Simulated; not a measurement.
**SrO: stress in a strained cell**

Aim: deform SrO (equal xx and yy strain of -1 %) and compute stress, forces and field gradients with LAPW, PAW and all-electron datasets made for the crystal.

Program: an electronic-structure code. Level of theory: DFT PBE, scalar-relativistic. These are calculated values, not measurements.

## (1) The system as given

It takes space group Fm-3m (No. 225, cubic). The conventional cell has a = 5.140 Å, b = 5.140 Å, c = 5.140 Å, α = 90.00°, β = 90.00°, γ = 90.00°. Around Sr (site symmetry m-3m) lie 6 O at 2.57 Å. O (site symmetry m-3m) has 6 Sr at 2.57 Å as nearest neighbours.

Structure file:

```cif
data_structure
_symmetry_space_group_name_H-M 'Fm-3m'
_symmetry_Int_Tables_number 225
_cell_length_a 5.1396
_cell_length_b 5.1396
_cell_length_c 5.1396
_cell_angle_alpha 90.000
_cell_angle_beta 90.000
_cell_angle_gamma 90.000
_cell_volume 135.77
loop_
_atom_site_label
_atom_site_type_symbol
_atom_site_symmetry_multiplicity
_atom_site_Wyckoff_symbol
_atom_site_fract_x
_atom_site_fract_y
_atom_site_fract_z
_atom_site_occupancy
Sr1 Sr 4 a 0.00000 0.00000 0.00000 1
O1 O 4 b 0.50000 0.00000 0.00000 1
```

The file gives the conventional cell by its symmetry; the runs use the cell typed in the input.

Atoms are numbered in the order of the input: Sr1, O2.

## (2) After the deformation

Space group Fm-3m before, I4/mmm after.

## (3) Full-potential LAPW

File input.yaml:

```yaml
crystal:
  lattice:
    - [0.0, 2.544102, 2.5698]
    - [2.544102, 0.0, 2.5698]
    - [2.544102, 2.544102, 0.0]
  atoms:
    - { symbol: Sr, position: [0.0, 0.0, 0.0] }
    - { symbol: O, position: [0.5, 0.5, 0.5] }
kpoints:
  mp_grid: { grid: [8, 8, 8] }
  band_path:
    path:
      - [0.0, 0.0, 0.0]
      - [0.0, 0.5, 0.5]
      - [0.25, 0.75, 0.5]
      - [0.0, 0.5, 0.0]
      - [0.0, 0.0, 0.0]
      - [0.5, 0.5, 0.0]
      - [0.3725125, 0.6274875, 0.0]
      - [-0.3725125, 0.3725125, 0.0]
      - [0.0, 0.0, 0.0]
    npoints: 5
scf:
  occupations: { method: fermi_dirac, width: 0.02 }
hamiltonian:
  xc: pbe
  pseudopotentials: { kind: all_electron, lapw: { basis_error: 0.00025 } }
output:
  forces: true
  stress: true
  eigenvalues: true
```

Started as:

```console
$ dft run input.yaml --threads 1 --pin off --max-ram 3072MiB --backend cpu --events-out ev --progress --plain --runs-dir out
```

The program printed, cut to the lines that bear on the results:

```text
LAPW: plane waves up to 8.234 Å⁻¹, error target 2.5e-4 eV per atom; small_component_spin mean_spin; O in spheres of 1.234 Å, 6 of its electrons in bands, Dirac shells []; Sr in spheres of 1.310 Å, 28 of its electrons in bands, Dirac shells []
[...]
Pseudopotentials: kind: all_electron
Pseudopotential: Sr, LAPW, valence charge 28, Koelling and Harmon's equation, gaussian nucleus
Pseudopotential: O, LAPW, valence charge 6, Koelling and Harmon's equation, gaussian nucleus
Functional definition: PBE
[...]
Crystal: 2 atoms, lattice volume = 33.266 Å³
Basis set: ecut = 258.31165833291635 eV, 331 PW (Γ), exchange–correlation at level 2
Bands: 21, of which v1, the nominal top of the filled ones, is band 17 counted from 1 (16 counted from 0)
Symmetry: 16 space group operations
Space group: I4/mmm (ITA 139), of the structure as read, at distance tolerance 3.2e-5 Å
k-points: 59 of 512
[...]
SCF iter   1: F=—  HF=-88572.559764 eV  |F-HF|=—  |Δ(HF+E_count)|=         —  Δρ=7.31e-2  dr2=2.67e0  ethr=7.86e-3  ⟨swp⟩=2.0  Hψ=7679  notcnv=0
[...]
the basis was enlarged: its passes take 140.0 KiB over the memory plan, 1 of 1 planned eigensolver slots
[...]
SCF iter   8: F=-88570.429282 eV  HF=-88570.429282 eV  |F-HF|=1.19e-8  |Δ(HF+E_count)|=   7.64e-6  Δρ=7.00e-6  dr2=2.19e-8  ethr=1.28e-8  ⟨swp⟩=2.0  Hψ=3540  notcnv=0
[...]
NSCF: frozen V_eff on 41 k-points
SCF converged after 8 iterations
Free energy (F): -88570.429282 eV
[...]
E sigma→0 (E₀):  -88570.429282 eV
Fermi energy:    11.330324 eV
[...]
--- Forces (eV/Å), atoms counted from 1 ---
  atom   1  Sr     0.00000000     0.00000000     0.00000000
  atom   2  O      0.00000000    -0.00000000     0.00000000
[...]
--- Stress (GPa, compression-positive) ---
        5.494303       0.000000       0.000000
        0.000000       5.494303       0.000000
        0.000000       0.000000       3.987254
  P = ⅓ Tr σ = 4.9920 GPa (49.920 kbar)
--- Band table (eV; the first three rows and the last of 59) ---
  k-point 0: bands = ["-314.8847", "-237.2560", "-237.2537", "-237.2537", "-109.2007", "-109.2007", "-109.1990", "-109.1969", "-109.1945", "-22.5542", "-5.4089", "-4.1728", "-4.1669", "-4.1669", "9.6522", "9.6894", "9.6894", "13.8408", "15.9341", "16.0123", "16.0123"]
[...]
```

Wall time 12 s (1 thread of Intel Xeon Platinum 8488C (Sapphire Rapids), shared host); peak memory 0.39 GiB.

This run gives: pressure 4.99 GPa; gap 3.28 eV, indirect from Γ to X.

## (4) PAW on the default files

File input.yaml:

```yaml
crystal:
  lattice:
    - [0.0, 2.544102, 2.5698]
    - [2.544102, 0.0, 2.5698]
    - [2.544102, 2.544102, 0.0]
  atoms:
    - { symbol: Sr, position: [0.0, 0.0, 0.0] }
    - { symbol: O, position: [0.5, 0.5, 0.5] }
kpoints:
  mp_grid: { grid: [8, 8, 8] }
scf:
  occupations: { method: fermi_dirac, width: 0.02 }
hamiltonian:
  xc: pbe
  pseudopotentials: { kind: paw }
output:
  forces: true
  stress: true
  eigenvalues: true
  efg: { contact_densities: true }
```

Started as:

```console
$ dft run input.yaml --threads 1 --pin off --max-ram 3072MiB --backend cpu --events-out ev --progress --plain --runs-dir out
```

The program printed, cut to the lines that bear on the results:

```text
Sr: output.efg is read without spin–orbit coupling, which moves field gradients at and beside such atoms by some per cent and up to a factor of two; PAW files take it under magnetization.noncollinear and magnetization.spin_orbit
[...]
Pseudopotentials: kind: paw
Pseudopotential: Sr, paw, valence charge 10, recommended cutoff 420 eV (normal)
Pseudopotential: O, paw, valence charge 6, recommended cutoff 420 eV (normal)
[... 1 set-up line as earlier in the session ...]
[...]
Crystal: 2 atoms, lattice volume = 33.266 Å³
Basis set: ecut = 420 eV, 645 PW (Γ), exchange–correlation on 50×50×50 points (8 copies of the dense FFT grid, shifted against one another)
Bands: 12, of which v1, the nominal top of the filled ones, is band 8 counted from 1 (7 counted from 0)
[... 2 set-up lines as earlier in the session ...]
k-points: 59 of 512
[...]
Fermi energy:    9.829608 eV
[...]
--- Forces (eV/Å), atoms counted from 1 ---
  atom   1  Sr    -0.00000000     0.00000000     0.00000000
  atom   2  O      0.00000000     0.00000000     0.00000000
[...]
--- Stress (GPa, compression-positive) ---
        5.492461       0.000000       0.000000
        0.000000       5.492461       0.000000
        0.000000       0.000000       3.987311
  P = ⅓ Tr σ = 4.9907 GPa (49.907 kbar)
--- PAW observables at the nuclei: V_zz in 10²¹ V/m², potentials from the cell's mean, atoms counted from 1 ---
  atom   1  Sr V_zz =    +1.063655   η = 0.0000   by run symmetry: allowed
            electrostatic potential = -5512.054576 V   contact ρ = 401067.334737 e/Å³
  atom   2  O  V_zz =    +0.337199   η = 0.0000   by run symmetry: allowed
            electrostatic potential = -626.332856 V   contact ρ = 2157.170769 e/Å³
--- Band table (eV; the first three rows and the last of 59) ---
  k-point 0: bands = ["-24.0541", "-6.9123", "-5.6735", "-5.6676", "-5.6676", "8.1507", "8.1878", "8.1878", "12.3387", "14.4341", "14.5122", "14.5122"]
[...]
```

Wall time 3 s (1 thread of Intel Xeon Platinum 8488C (Sapphire Rapids), shared host); peak memory 0.37 GiB.

In short: pressure 4.99 GPa; gap on the k mesh 3.28 eV; Vzz Sr1 1.06 (η = 0.00), O2 0.34 (η = 0.00) (10²¹ V/m²).

## (5) Datasets made for this crystal

input.yaml: that of step 4 with these lines changed.

```diff
@@ -14,3 +14,3 @@
   xc: pbe
-  pseudopotentials: { kind: paw }
+  pseudopotentials: { kind: all_electron, datasets: crystal }
 output:
```

Started as:

```console
$ dft run input.yaml --threads 1 --pin off --max-ram 3072MiB --backend cpu --events-out ev --progress --plain --runs-dir out
```

The program printed, cut to the lines that bear on the results:

```text
[...]
Sr: output.efg is read without spin–orbit coupling, which moves field gradients at and beside such atoms by some per cent and up to a factor of two; PAW files take it under magnetization.noncollinear and magnetization.spin_orbit
[...]
[... 1 set-up line as earlier in the session ...]
Pseudopotential: Sr, paw, valence charge 10, recommended cutoff 300 eV (normal), Koelling and Harmon's equation, gaussian nucleus
Pseudopotential: O, paw, valence charge 6, recommended cutoff 300 eV (normal), Koelling and Harmon's equation, gaussian nucleus
[... 1 set-up line as earlier in the session ...]
[...]
Crystal: 2 atoms, lattice volume = 33.266 Å³
Basis set: ecut = 300 eV, 395 PW (Γ), exchange–correlation on 48×48×48 points (8 copies of the dense FFT grid, shifted against one another)
Bands: 12, of which v1, the nominal top of the filled ones, is band 8 counted from 1 (7 counted from 0)
[... 1 set-up line as earlier in the session ...]
[...]
--- Forces (eV/Å), atoms counted from 1 ---
  atom   1  Sr    -0.00000000    -0.00000000     0.00000000
  atom   2  O      0.00000000     0.00000000     0.00000000
[...]
--- Stress (GPa, compression-positive) ---
        5.495894       0.000000       0.000000
        0.000000       5.495894       0.000000
        0.000000       0.000000       3.988164
  P = ⅓ Tr σ = 4.9933 GPa (49.933 kbar)
--- PAW observables at the nuclei: V_zz in 10²¹ V/m², potentials from the cell's mean, atoms counted from 1 ---
  atom   1  Sr V_zz =    +1.051492   η = 0.0000   by run symmetry: allowed
            electrostatic potential = -5511.967987 V   contact ρ = 401137.374651 e/Å³
  atom   2  O  V_zz =    +0.337769   η = 0.0000   by run symmetry: allowed
            electrostatic potential = -626.392832 V   contact ρ = 2157.692054 e/Å³
--- Band table (eV; the first three rows and the last of 59) ---
  k-point 0: bands = ["-22.5540", "-5.4090", "-4.1727", "-4.1668", "-4.1668", "9.6521", "9.6893", "9.6893", "13.8410", "15.9341"]
[...]
```

Wall time 5.8 s (1 thread of Intel Xeon Platinum 8488C (Sapphire Rapids), shared host); peak memory 0.43 GiB.

This run gives: pressure 4.99 GPa; gap on the k mesh 3.28 eV; Vzz Sr1 1.05 (η = 0.00), O2 0.34 (η = 0.00) (10²¹ V/m²).

## (6) Stress and forces compared

Stress (GPa, compression positive):

```
          method    xx    yy    zz    yz    xz    xy
            LAPW  5.49  5.49  3.99  0.00  0.00  0.00
             PAW  5.49  5.49  3.99  0.00  0.00  0.00
crystal datasets  5.50  5.50  3.99  0.00  0.00  0.00
```

| method | pressure (GPa) | gap on the k mesh (eV) | Vzz Sr1 (10²¹ V/m²) | Vzz O2 (10²¹ V/m²) | SCF cycles, all passes |
| --- | --- | --- | --- | --- | --- |
| LAPW | 4.99 | 3.28 | – | – | 8 |
| PAW | 4.99 | 3.28 | 1.06 | 0.34 | 6 |
| crystal datasets | 4.99 | 3.28 | 1.05 | 0.34 | 10 |

## (7) Results

| quantity | value |
| --- | --- |
| pressure | LAPW 4.99, PAW 4.99, crystal datasets 4.99 GPa |
| largest shear or deviatoric stress (LAPW) | 1.00 GPa |

**Reading.** The largest part of the stress beyond the pressure is 1.00 GPa in size, in the zz component; the atoms are carried along and not relaxed. No run of the undeformed cell stands beside it, so the pressure holds what the given cell had before the change. PAW: stress within 0.01 GPa of LAPW. Crystal datasets: stress within 0.01 GPa of LAPW.
